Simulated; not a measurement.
# InAs: a line through a two-coordinate scan, part 2 of 2

One line of a two-coordinate grid on InAs (Fm-3m, No. 225; 2 atoms in the cell): equal normal strain along x, y and z is varied, at amplitude of mode 4 (126 cm⁻¹) = 0.000 Å.

DFT LDA, scalar-relativistic, plane waves, PAW. The steps go on from the part before.

## (6) Grid point (0.000 Å, 0.83 %)

Contents of input.yaml:

```yaml
crystal:
  lattice:
    - [0.0, 2.8243387318, 2.8243387318]
    - [2.8243387318, 0.0, 2.8243387318]
    - [2.8243387318, 2.8243387318, 0.0]
  atoms:
    - { symbol: In, position: [0.5, 0.5, 0.5] }
    - { symbol: As, position: [0.0, 0.0, 0.0] }
basis:
  ecutwfc: 420
kpoints:
  mp_grid: { grid: [14, 14, 14] }
hamiltonian:
  xc: lda
  pseudopotentials: { kind: paw, paw: { folder: soft_1 } }
scf:
  occupations: { method: gaussian, width: 0.15 }
output:
  forces: true
  stress: true
  eigenvalues: true
```

Launch:

```console
> dft run input.yaml --threads 1 --pin off --max-ram 2048MiB --backend cpu --events-out ev --progress --plain --runs-dir out
```

Output:

```text
Warning: <dir> the record states the generating functional pbe (its physics header spells it `PBE`), which answers neither for hamiltonian.xc's functional nor for the lda family's — results may be inconsistent (PPs are generated against a specific XC)
Warning: <dir> the record states the generating functional pbe (its physics header spells it `PBE`), which answers neither for hamiltonian.xc's functional nor for the lda family's — results may be inconsistent (PPs are generated against a specific XC)
Warning: RAYON_NUM_THREADS=1 ignored (pool sized by the plan → 1); use --threads N
Engine: dft, aarch64-unknown-linux-gnu
Pseudopotentials: kind: paw
Pseudopotential: In, paw, valence charge 13, recommended cutoff 420 eV (normal), <dir>
Pseudopotential: As, paw, valence charge 15, recommended cutoff 420 eV (normal), <dir>
Functional definition: SPW92
  exchange = slater_x
  correlation = pw_c
Crystal: 2 atoms, lattice volume = 45.059 Å³
Basis set: ecut = 420 eV, 893 PW (Γ)
Bands: 18, of which v1, the nominal top of the filled ones, is band 14 counted from 1 (13 counted from 0)
Symmetry: 48 space group operations
Space group: Fm-3m (ITA 225), of the structure as read, at distance tolerance 3.6e-5 Å
k-points: 104 of 2744
Non-local potential: In, projectors of the file, l = 0: 2, l = 1: 2, l = 2: 2, l = 3: 1
Non-local potential: As, projectors of the file, l = 0: 2, l = 1: 2, l = 2: 3, l = 3: 1
PAW form: soft (Blöchl's): semilocal exchange-correlation on the pseudo side does not see the compensation charge
PAW frozen core: In, regenerated for the run's functional, and the local potential with it (the file was generated under x = pbe(κ = 0.804, μ = 0.2195149727645171), c = pbe(β = 0.06672455060314922))
PAW frozen core: As, regenerated for the run's functional, and the local potential with it (the file was generated under x = pbe(κ = 0.804, μ = 0.2195149727645171), c = pbe(β = 0.06672455060314922))
PAW one-centre angular grid: In, 590 points (default); XC on 64 Gauss nodes
PAW one-centre angular grid: As, 590 points (default); XC on 64 Gauss nodes
Initial density: superposition of atomic densities (chi_scale 0.1, normalization cell, long waves kept (reshape's long-wave potential 0.00 eV rms))
Initial wavefunctions: pseudopotential atomic-orbital guess
Functional: x = slater, c = lda
SCF iter   1: F=—  HF=-10231.083119 eV  |F-HF|=—  |Δ(HF+E_count)|=         —  Δρ=2.15e-2  dr2=1.31e-1  ethr=3.10e-3  ⟨swp⟩=5.3  Hψ=9402  notcnv=0
preconditioner: auto → Kerker (q_TF=auto, 2.520 Å⁻¹)  [metal: Δε(μ)=0.019 eV  Ē_g=14.722 eV  σ=0.150 eV  W_gap=0.07  n_scr=14 (ndim 8)  ℏωp=23.5 eV  f_vac=0.000  D(μ)=1.06/eV (n_scr^D=8)]
SCF iter   2: F=—  HF=-10231.048549 eV  |F-HF|=—  |Δ(HF+E_count)|=   3.46e-2  Δρ=1.33e-2  dr2=5.06e-2  ethr=4.69e-4  ⟨swp⟩=2.0  Hψ=3075  notcnv=0
SCF iter   3: F=—  HF=-10231.035420 eV  |F-HF|=—  |Δ(HF+E_count)|=   1.31e-2  Δρ=2.00e-3  dr2=1.49e-3  ethr=1.81e-4  ⟨swp⟩=2.6  Hψ=3236  notcnv=0
SCF iter   4: F=—  HF=-10231.035274 eV  |F-HF|=—  |Δ(HF+E_count)|=   1.46e-4  Δρ=8.31e-4  dr2=3.33e-4  ethr=5.33e-6  ⟨swp⟩=2.0  Hψ=3177  notcnv=0
SCF iter   5: F=—  HF=-10231.035273 eV  |F-HF|=—  |Δ(HF+E_count)|=   1.55e-6  Δρ=3.00e-4  dr2=4.96e-5  ethr=1.19e-6  ⟨swp⟩=2.0  Hψ=3234  notcnv=0
SCF iter   6: F=—  HF=-10231.035277 eV  |F-HF|=—  |Δ(HF+E_count)|=   4.53e-6  Δρ=8.58e-5  dr2=4.81e-6  ethr=1.77e-7  ⟨swp⟩=2.0  Hψ=2392  notcnv=0
SCF iter   7: F=—  HF=-10231.035278 eV  |F-HF|=—  |Δ(HF+E_count)|=   1.03e-7  Δρ=1.62e-5  dr2=1.80e-7  ethr=1.72e-8  ⟨swp⟩=2.0  Hψ=3333  notcnv=0
SCF iter   8: F=-10231.035277 eV  HF=-10231.035278 eV  |F-HF|=8.75e-9  |Δ(HF+E_count)|=   3.16e-8  Δρ=2.31e-6  dr2=1.98e-9  ethr=3.57e-10  ⟨swp⟩=5.0  Hψ=8079  notcnv=0
SCF 1 converged in 8 iterations: F = -10231.035277 eV  dr2 = 1.98e-9
SCF converged after 8 iterations
Free energy (F): -10231.035277 eV
Harris-Foulkes:  -10231.035278 eV  (|F-HF|=8.75e-9)
Internal energy: -10231.023180 eV  (E = F + TS)
E sigma→0 (E₀):  -10231.029229 eV
Entropy (-TS):   -0.012098 eV (-6.049 meV/atom)
Fermi energy:    10.096195 eV
--- Per-component energies (eV) ---
  E_band       = -251.969171
  E_kinetic    = 317.296697
  E_local      = -2917.894918  (includes V_loc(G=0)·N_el)
  E_nonlocal   = -59.462321
  E_hartree    = 1484.407951
  E_xc         = -212.701122
  E_vxc        = -165.104319  (∫ρ·V_xc dr)
  E_paw        = -6000.839412  (= ΣΔE_a)
  E_vpaw       = -395.621397  (= ΣTr[D̂ρ^β])
  E_aug_tail   = 0.000036  (compensation charges beyond the density's cutoff)
  E_ewald      = -2844.189853
  E_core_change = 2.359764  (= ΣΔE_core)
  E_smearing   = -0.012098  (= −TS)
  E_closure    = -0.000000  (closes the sum)
  Σ components = -10231.035277   (vs F -10231.035277, Δ=0.00e0)
--- Forces (eV/Å), atoms counted from 1 ---
  atom   1  In     0.00000000    -0.00000000    -0.00000000
  atom   2  As     0.00000000     0.00000000     0.00000000
  max |Σ_I F_I| component: 5.52e-29 eV/Å
--- Stress (GPa, compression-positive) ---
       -1.881455      -0.000000      -0.000000
        0.000000      -1.881455       0.000000
        0.000000       0.000000      -1.881455
  P = ⅓ Tr σ = -1.8815 GPa (-18.815 kbar)
--- Band table (eV; the first three rows and the last of 104) ---
  k-point 0: bands = ["-25.1744", "-25.1744", "-25.1669", "-25.1669", "-25.1669", "-4.1958", "-4.1958", "-4.1710", "-4.1710", "-4.1710", "-2.4072", "9.6271", "9.8842", "9.8842", "9.8842", "17.4344", "17.4344", "17.4344"]
  k-point 1: bands = ["-25.1744", "-25.1744", "-25.1669", "-25.1668", "-25.1668", "-4.1983", "-4.1983", "-4.1712", "-4.1684", "-4.1684", "-2.3479", "8.5949", "9.8949", "9.8949", "10.8221", "16.7543", "17.1155", "17.1155"]
  k-point 2: bands = ["-25.1743", "-25.1743", "-25.1668", "-25.1667", "-25.1667", "-4.2064", "-4.2064", "-4.1720", "-4.1600", "-4.1600", "-2.1721", "7.4149", "9.9292", "9.9292", "11.6859", "16.0015", "16.2681", "16.2681"]
  k-point 103: bands = ["-25.1746", "-25.1736", "-25.1665", "-25.1660", "-25.1651", "-4.4497", "-4.2046", "-4.1666", "-4.1350", "-4.0749", "0.4610", "5.1669", "5.8968", "6.4437", "12.0132", "14.7254", "16.3708", "17.7470"]
```

Wall time 8.5 s (1 thread of Arm Neoverse N1, shared host); peak memory 0.34 GiB.

That is 0.007 eV from the zero.

## (7) Grid point (0.000 Å, 1.67 %)

input.yaml, as its differences from that of step 6:

```diff
@@ -2,5 +2,5 @@
   lattice:
-    - [0.0, 2.8243387318, 2.8243387318]
-    - [2.8243387318, 0.0, 2.8243387318]
-    - [2.8243387318, 2.8243387318, 0.0]
+    - [0.0, 2.8478678852, 2.8478678852]
+    - [2.8478678852, 0.0, 2.8478678852]
+    - [2.8478678852, 2.8478678852, 0.0]
   atoms:
```

Launch:

```console
> dft run input.yaml --threads 1 --pin off --max-ram 2048MiB --backend cpu --events-out ev --progress --plain --runs-dir out
```

Output:

```text
[... 35 lines left out ...]
SCF 1 converged in 8 iterations: F = -10231.016197 eV  dr2 = 1.95e-9
SCF converged after 8 iterations
Free energy (F): -10231.016197 eV
Harris-Foulkes:  -10231.016197 eV  (|F-HF|=8.44e-9)
Internal energy: -10231.003542 eV  (E = F + TS)
E sigma→0 (E₀):  -10231.009869 eV
Entropy (-TS):   -0.012656 eV (-6.328 meV/atom)
Fermi energy:    9.718403 eV
--- Per-component energies (eV) ---
  E_band       = -261.561788
  E_kinetic    = 316.463081
  E_local      = -2954.700438  (includes V_loc(G=0)·N_el)
  E_nonlocal   = -59.507927
  E_hartree    = 1498.136352
  E_xc         = -212.312631
  E_vxc        = -164.600312  (∫ρ·V_xc dr)
  E_paw        = -6000.750708  (= ΣΔE_a)
  E_vpaw       = -395.489885  (= ΣTr[D̂ρ^β])
  E_aug_tail   = 0.000053  (compensation charges beyond the density's cutoff)
  E_ewald      = -2820.691088
  E_core_change = 2.359764  (= ΣΔE_core)
  E_smearing   = -0.012656  (= −TS)
  E_closure    = 0.000000  (closes the sum)
  Σ components = -10231.016197   (vs F -10231.016197, Δ=0.00e0)
--- Forces (eV/Å), atoms counted from 1 ---
  atom   1  In     0.00000000    -0.00000000     0.00000000
  atom   2  As     0.00000000     0.00000000     0.00000000
  max |Σ_I F_I| component: 5.53e-29 eV/Å
--- Stress (GPa, compression-positive) ---
       -3.462716      -0.000000       0.000000
        0.000000      -3.462716       0.000000
        0.000000       0.000000      -3.462716
  P = ⅓ Tr σ = -3.4627 GPa (-34.627 kbar)
--- Band table (eV; the first three rows and the last of 104) ---
  k-point 0: bands = ["-25.5418", "-25.5418", "-25.5350", "-25.5350", "-25.5350", "-4.5404", "-4.5404", "-4.5167", "-4.5167", "-4.5167", "-2.6104", "9.0687", "9.5202", "9.5202", "9.5202", "17.0284", "17.0284", "17.0284"]
  k-point 1: bands = ["-25.5418", "-25.5418", "-25.5349", "-25.5349", "-25.5349", "-4.5427", "-4.5427", "-4.5168", "-4.5144", "-4.5144", "-2.5530", "8.1525", "9.5303", "9.5303", "10.3468", "16.3288", "16.6523", "16.6523"]
  k-point 2: bands = ["-25.5417", "-25.5417", "-25.5349", "-25.5348", "-25.5348", "-4.5500", "-4.5500", "-4.5174", "-4.5066", "-4.5066", "-2.3832", "7.0163", "9.5628", "9.5628", "11.1854", "15.5636", "15.8116", "15.8116"]
  k-point 103: bands = ["-25.5420", "-25.5411", "-25.5346", "-25.5342", "-25.5334", "-4.7705", "-4.5479", "-4.5121", "-4.4832", "-4.4283", "0.1050", "4.8606", "5.6492", "6.1815", "11.5606", "14.2568", "15.9704", "17.3030"]
```

Run time: 8.5 s. Hardware: 1 thread of Arm Neoverse N1, shared host; peak memory 0.35 GiB.

Energy on the map's scale: 0.026 eV.

## (8) The run at (0.000 Å, 2.50 %)

input.yaml, as its differences from that of step 7:

```diff
@@ -2,5 +2,5 @@
   lattice:
-    - [0.0, 2.8478678852, 2.8478678852]
-    - [2.8478678852, 0.0, 2.8478678852]
-    - [2.8478678852, 2.8478678852, 0.0]
+    - [0.0, 2.8711169296, 2.8711169296]
+    - [2.8711169296, 0.0, 2.8711169296]
+    - [2.8711169296, 2.8711169296, 0.0]
   atoms:
```

Launch:

```console
> dft run input.yaml --threads 1 --pin off --max-ram 2048MiB --backend cpu --events-out ev --progress --plain --runs-dir out
```

Output:

```text
Warning: <dir> the record states the generating functional pbe (its physics header spells it `PBE`), which answers neither for hamiltonian.xc's functional nor for the lda family's — results may be inconsistent (PPs are generated against a specific XC)
Warning: <dir> the record states the generating functional pbe (its physics header spells it `PBE`), which answers neither for hamiltonian.xc's functional nor for the lda family's — results may be inconsistent (PPs are generated against a specific XC)
Warning: RAYON_NUM_THREADS=1 ignored (pool sized by the plan → 1); use --threads N
[... 7 set-up lines as earlier in the session ...]
Crystal: 2 atoms, lattice volume = 47.335 Å³
Basis set: ecut = 420 eV, 941 PW (Γ)
Bands: 18, of which v1, the nominal top of the filled ones, is band 14 counted from 1 (13 counted from 0)
[... 2 set-up lines as earlier in the session ...]
k-points: 104 of 2744
[... 10 set-up lines as earlier in the session ...]
SCF iter   1: F=—  HF=-10231.034019 eV  |F-HF|=—  |Δ(HF+E_count)|=         —  Δρ=2.03e-2  dr2=1.24e-1  ethr=3.10e-3  ⟨swp⟩=5.5  Hψ=9289  notcnv=0
preconditioner: auto → Kerker (q_TF=auto, 2.500 Å⁻¹)  [metal: Δε(μ)=0.011 eV  Ē_g=14.495 eV  σ=0.150 eV  W_gap=0.04  n_scr=14 (ndim 8)  ℏωp=22.9 eV  f_vac=0.000  D(μ)=1.15/eV (n_scr^D=8)]
SCF iter   2: F=—  HF=-10230.999909 eV  |F-HF|=—  |Δ(HF+E_count)|=   3.41e-2  Δρ=1.25e-2  dr2=4.74e-2  ethr=4.42e-4  ⟨swp⟩=2.0  Hψ=3073  notcnv=0
SCF iter   3: F=—  HF=-10230.986947 eV  |F-HF|=—  |Δ(HF+E_count)|=   1.30e-2  Δρ=1.92e-3  dr2=1.44e-3  ethr=1.69e-4  ⟨swp⟩=2.8  Hψ=3394  notcnv=0
SCF iter   4: F=—  HF=-10230.986520 eV  |F-HF|=—  |Δ(HF+E_count)|=   4.27e-4  Δρ=8.35e-4  dr2=3.51e-4  ethr=5.14e-6  ⟨swp⟩=2.0  Hψ=3316  notcnv=0
SCF iter   5: F=—  HF=-10230.986569 eV  |F-HF|=—  |Δ(HF+E_count)|=   4.94e-5  Δρ=2.80e-4  dr2=4.60e-5  ethr=1.25e-6  ⟨swp⟩=2.0  Hψ=2445  notcnv=0
SCF iter   6: F=—  HF=-10230.986574 eV  |F-HF|=—  |Δ(HF+E_count)|=   4.43e-6  Δρ=7.51e-5  dr2=4.06e-6  ethr=1.64e-7  ⟨swp⟩=2.0  Hψ=2433  notcnv=0
SCF iter   7: F=—  HF=-10230.986574 eV  |F-HF|=—  |Δ(HF+E_count)|=   7.99e-8  Δρ=1.65e-5  dr2=2.16e-7  ethr=1.45e-8  ⟨swp⟩=2.0  Hψ=3334  notcnv=0
SCF iter   8: F=-10230.986574 eV  HF=-10230.986574 eV  |F-HF|=9.55e-9  |Δ(HF+E_count)|=   3.70e-8  Δρ=2.73e-6  dr2=2.13e-9  ethr=3.57e-10  ⟨swp⟩=5.1  Hψ=8019  notcnv=0
SCF 1 converged in 8 iterations: F = -10230.986574 eV  dr2 = 2.13e-9
SCF converged after 8 iterations
Free energy (F): -10230.986574 eV
Harris-Foulkes:  -10230.986574 eV  (|F-HF|=9.55e-9)
Internal energy: -10230.973273 eV  (E = F + TS)
E sigma→0 (E₀):  -10230.979923 eV
Entropy (-TS):   -0.013301 eV (-6.650 meV/atom)
Fermi energy:    9.357063 eV
--- Per-component energies (eV) ---
  E_band       = -270.769003
  E_kinetic    = 315.680196
  E_local      = -2990.591110  (includes V_loc(G=0)·N_el)
  E_nonlocal   = -59.549568
  E_hartree    = 1511.583042
  E_xc         = -211.946349
  E_vxc        = -164.123978  (∫ρ·V_xc dr)
  E_paw        = -6000.658952  (= ΣΔE_a)
  E_vpaw       = -395.351867  (= ΣTr[D̂ρ^β])
  E_aug_tail   = 0.000074  (compensation charges beyond the density's cutoff)
  E_ewald      = -2797.850370
  E_core_change = 2.359764  (= ΣΔE_core)
  E_smearing   = -0.013301  (= −TS)
  E_closure    = 0.000000  (closes the sum)
  Σ components = -10230.986574   (vs F -10230.986574, Δ=0.00e0)
--- Forces (eV/Å), atoms counted from 1 ---
  atom   1  In     0.00000000     0.00000000     0.00000000
  atom   2  As    -0.00000000     0.00000000     0.00000000
  max |Σ_I F_I| component: 1.90e-29 eV/Å
--- Stress (GPa, compression-positive) ---
       -4.823911      -0.000000       0.000000
       -0.000000      -4.823911      -0.000000
       -0.000000      -0.000000      -4.823911
  P = ⅓ Tr σ = -4.8239 GPa (-48.239 kbar)
--- Band table (eV; the first three rows and the last of 104) ---
  k-point 0: bands = ["-25.8947", "-25.8947", "-25.8885", "-25.8885", "-25.8885", "-4.8715", "-4.8715", "-4.8488", "-4.8488", "-4.8488", "-2.8065", "8.5371", "9.1718", "9.1718", "9.1718", "16.6400", "16.6400", "16.6400"]
  k-point 1: bands = ["-25.8947", "-25.8947", "-25.8885", "-25.8884", "-25.8884", "-4.8735", "-4.8735", "-4.8489", "-4.8467", "-4.8467", "-2.7510", "7.7221", "9.1814", "9.1814", "9.9017", "15.9154", "16.2034", "16.2034"]
  k-point 2: bands = ["-25.8946", "-25.8946", "-25.8884", "-25.8883", "-25.8883", "-4.8801", "-4.8801", "-4.8493", "-4.8396", "-4.8396", "-2.5869", "6.6320", "9.2122", "9.2122", "10.7117", "15.1406", "15.3733", "15.3733"]
  k-point 103: bands = ["-25.8949", "-25.8941", "-25.8882", "-25.8878", "-25.8871", "-5.0802", "-4.8778", "-4.8441", "-4.8176", "-4.7674", "-0.2352", "4.5672", "5.4126", "5.9309", "11.1281", "13.8092", "15.5854", "16.8742"]
```

Run time: 8.6 s. Hardware: 1 thread of Arm Neoverse N1, shared host; peak memory 0.35 GiB.

Energy on the map's scale: 0.056 eV.

## (9) The line in numbers

What follows sums up all 2 parts.

```
equal normal strain along x, y and z (%)  step  energy (eV)  slope (eV per %)  pressure (GPa)
                                   −2.50     3        0.063            −0.054             6.9
                                   −1.67     4        0.027            −0.034             4.3
                                   −0.83     5        0.006            −0.016             1.9
                                    0.00     –        0.000             0.001            −0.1
                                    0.83     6        0.007             0.016            −1.9
                                    1.67     7        0.026             0.029            −3.5
                                    2.50     8        0.056             0.042            −4.8
```

Energies count from the relaxed high-symmetry cell. Rows without a step come from runs not printed here or follow by symmetry. Slopes come from the forces (and the stress, where the cell changes), not from differences of energies.

The lowest point of the line is at 0.00 %, 0.000 eV from the zero. A fit to energies and slopes at the lowest point and its two neighbours puts the minimum at −0.041 %, with a curvature of about 0.019 eV per %². The highest point computed, at −2.50 %, lies 0.063 eV above the lowest. This is one cut through a surface in two coordinates; it holds the lowest point sampled, which need not be a minimum.
